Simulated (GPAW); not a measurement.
Crystal: Mg3GaO4.

```
Ga Mg O
1.0
     4.36349    0.00000    0.00000
     0.00000    4.36349    0.00000
     0.00000    0.00000    4.36349
Ga Mg O
1 3 4
Direct
  0.00000 0.00000 0.00000
  0.50000 0.50000 0.00000
  0.50000 0.00000 0.50000
  0.00000 0.50000 0.50000
  0.00000 0.50000 0.00000
  0.00000 0.00000 0.50000
  0.50000 0.50000 0.50000
  0.50000 0.00000 0.00000
```

The cell comes from a database or a generator and needn't be the stable form of this composition.

```yaml
Program: GPAW 26.7.0
Task: relaxation of cell and atoms
Functional: PBEsol
Dispersion: D3
Potentials_or_basis: PAW data sets generated in the run's folder for this functional
Cutoff: 800 eV
Basis: pw
k_mesh: 5 × 5 × 5
Occupations: fermi-dirac, width 0.05 eV
Spin: no spin polarisation
```

At the start: pressure -6.5 GPa; volume 10.39 Å³/atom.

Task: How do energy, volume and symmetry change on relaxing?

Result: Over 4 steps the energy falls by 9.0 meV/atom and the volume is 9.94 Å³/atom (-4.3 %); space group Pm-3m (No. 221, to 0.05 Å).

Step by step:
| step | energy change (eV) | largest force (eV/Å) | pressure (GPa) | volume (Å³) |
| --- | --- | --- | --- | --- |
| 1 | 0.0000 | 0.0000 | -6.49 | 83.08 |
| 2 | -0.0072 | 0.0000 | -6.19 | 82.89 |
| 3 | -0.0717 | 0.0000 | 0.42 | 79.30 |
| 4 | -0.0722 | 0.0000 | -0.02 | 79.52 |

Final structure:
```yaml
crystal:
  lattice:
    - [4.30020, 0.00000, 0.00000]
    - [0.00000, 4.30020, 0.00000]
    - [0.00000, 0.00000, 4.30020]
  atoms:
    - { symbol: Ga, position: [0.00000, 0.00000, 0.00000] }
    - { symbol: Mg, position: [0.50000, 0.50000, 0.00000] }
    - { symbol: Mg, position: [0.50000, 0.00000, 0.50000] }
    - { symbol: Mg, position: [0.00000, 0.50000, 0.50000] }
    - { symbol: O, position: [0.00000, 0.50000, 0.00000] }
    - { symbol: O, position: [0.00000, 0.00000, 0.50000] }
    - { symbol: O, position: [0.50000, 0.50000, 0.50000] }
    - { symbol: O, position: [0.50000, 0.00000, 0.00000] }
```

Caveat: the data sets keep Ga 3d, Li 1s and Be 1s frozen, and some such compounds lay over 1.5 % in volume off other programs; the real-space grid changes only in steps as the cell moves; an odd number of electrons without spin polarisation forces a metal; a magnetic or distorted state may lie lower; pairwise dispersion overbinds metals, which lowers pressure and volume.

Cost: the PBEsol+D3 cell relaxation behind this (8 atoms in its input) took 2.1 min on one thread of Arm Neoverse V2. The host was shared with other jobs, which can slow a run.
